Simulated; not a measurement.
# V6FeNi (Pm-3): scan of one input key

Wanted for V6FeNi (Pm-3): a scan of one input key.

Program: an electronic-structure code through its Python package. Level of theory: DFT PBEsol, plane waves, PAW. These are calculated values, not measurements.

## 1. The structure

The structure is cubic, space group Pm-3 (No. 200). Conventional cell: a = 4.630 Å, b = 4.630 Å, c = 4.630 Å, α = 90.00°, β = 90.00°, γ = 90.00°. Around V (site symmetry mm2) lie 2 V at 2.30 to 2.33 Å and 2 Fe at 2.58 Å and 2 Ni at 2.59 Å. Fe (site symmetry m-3) is surrounded by 12 V at 2.58 Å. Ni (site symmetry m-3) is surrounded by 12 V at 2.59 Å.

Input file v6feni.xyz:

```xyz
8
Lattice="4.6297227 0.0 0.0 0.0 4.6297227 0.0 0.0 0.0 4.6297227" Properties=species:S:1:pos:R:3:initial_magmoms:R:1 pbc="T T T"
V     0.00000000    2.31486135    3.46263729  1.00
V     2.31486135    1.16708541    0.00000000 -1.00
V     3.46263729    0.00000000    2.31486135  1.00
V     0.00000000    2.31486135    1.16708541 -1.00
V     2.31486135    3.46263729    0.00000000  1.00
V     1.16708541    0.00000000    2.31486135 -1.00
Fe    2.31486135    2.31486135    2.31486135  2.40
Ni    0.00000000    0.00000000    0.00000000 -1.00
```

## 2. Script

The input, run_edit.py:

```python
import dft as az
from tabulate import tabulate

xtal = az.Crystal.from_extxyz('v6feni.xyz')

job = (
    xtal.calculation()
    .occupations('fermi_dirac', width=0.05)
    .spin('collinear')
    .functional(az.Functional.PBESOL)
    .kpoints(5)
    .band_table()
)
typed = job.input()
rows = []
for value in [1, 2, 3]:
    edited = typed.set(az.key.basis.xc_grid, value)
    summary = az.Session.from_dict(edited).plan().execute().report
    rows.append((value, summary['free_energy_ev'], summary['n_iterations'], len(summary['eigenvalues_ev'][0]) if 'eigenvalues_ev' in summary else 0))
print(tabulate(rows, headers=['xc grid', 'F eV', 'iterations', 'bands listed'], floatfmt='.4f', tablefmt='plain'))
```

## 3. What the engine is handed

The package turns the script's settings into the engine's input (first run):

```yaml
crystal:
  lattice:
    - [4.6297227, 0.0, 0.0]
    - [0.0, 4.6297227, 0.0]
    - [0.0, 0.0, 4.6297227]
  atoms:
    - { symbol: V, position: [0.0, 0.5, 0.747914619162828], spin: 1.0 }
    - { symbol: V, position: [0.5, 0.25208538083717197, 0.0], spin: -1.0 }
    - { symbol: V, position: [0.747914619162828, 0.0, 0.5], spin: 1.0 }
    - { symbol: V, position: [0.0, 0.5, 0.25208538083717197], spin: -1.0 }
    - { symbol: V, position: [0.5, 0.747914619162828, 0.0], spin: 1.0 }
    - { symbol: V, position: [0.25208538083717197, 0.0, 0.5], spin: -1.0 }
    - { symbol: Fe, position: [0.5, 0.5, 0.5], spin: 2.4 }
    - { symbol: Ni, position: [0.0, 0.0, 0.0], spin: -1.0 }
kpoints:
  mp_grid:
    grid: [5, 5, 5]
hamiltonian:
  xc: pbesol
magnetization:
  spin_polarized: true
scf:
  occupations:
    method: fermi_dirac
    width: 0.05
output:
  eigenvalues: true
basis:
  xc_grid: 1
```

## 4. Running it

Run with:

```console
> python run_edit.py
```

What it wrote:

```text
DeckWarning: basis.ecutwfc = 420 eV, auto-derived from the records' recommended cutoffs: set by V (normal level)
RunWarning: the starting moments were not kept: the SCF closed with an absolute magnetisation of 1.5e-5 μB, where they sum to 9.4 μB in size (8 sites). That is at most 0.1 of that sum. Measured as dr2_m measures the in/out step, that magnetisation stands 2.6e-11 eV from none, at or under the dr2_threshold of 1.0e-7 [...]
  xc grid         F eV    iterations    bands listed
        1  -27567.1333            17              73
        2  -27567.1333            17              73
        3  -27567.1333            17              73
```

(Warnings from the package without file and line, shortened, repeats left out.)

Run time: 11 min. Hardware: 1 thread of Arm Neoverse V2, shared host; peak memory 0.75 GiB.

## 5. What changed from run to run

The engine's inputs for the other runs:

Run 2, against run 1:

```diff
@@ -29 +29 @@
-  xc_grid: 1
+  xc_grid: 2
```

Run 3, against run 1:

```diff
@@ -29 +29 @@
-  xc_grid: 1
+  xc_grid: 3
```

## 6. What each run gave

One row for each of the 3 runs:

| run | basis.xc_grid | energy from run 3 (meV/atom) | SCF cycles | CPU time (s) |
| --- | --- | --- | --- | --- |
| 1 | 1 | 0.00 | 17 | 210 |
| 2 | 2 | 0.00 | 17 | 210 |
| 3 | 3 | 0.00 | 17 | 220 |

Energies are free energies F = E - TS of the smeared occupations. 

## 7. Outcome

| quantity | value |
| --- | --- |
| runs compared | 3 |
| last run but one, from the last | +0.00 meV/atom |
| within 5 meV/atom of the last run from | 1 |

In words: From basis.xc_grid 1 on, the energy stays within 1 meV/atom of the last run. What to keep in mind:
- The SCF didn't keep the moments it started from (some shrank, vanished or turned); what is printed is the state reached.
- The mesh is modest for a metal, so energies can be off by several to tens of meV an atom and pressures by half a GPa or more; differences at equal mesh fare better.
- This cell is a computed structure, which may not be the phase found in nature. The starting moments were not kept in at least one run, so it stands on a weaker or other magnetic state than the one typed.
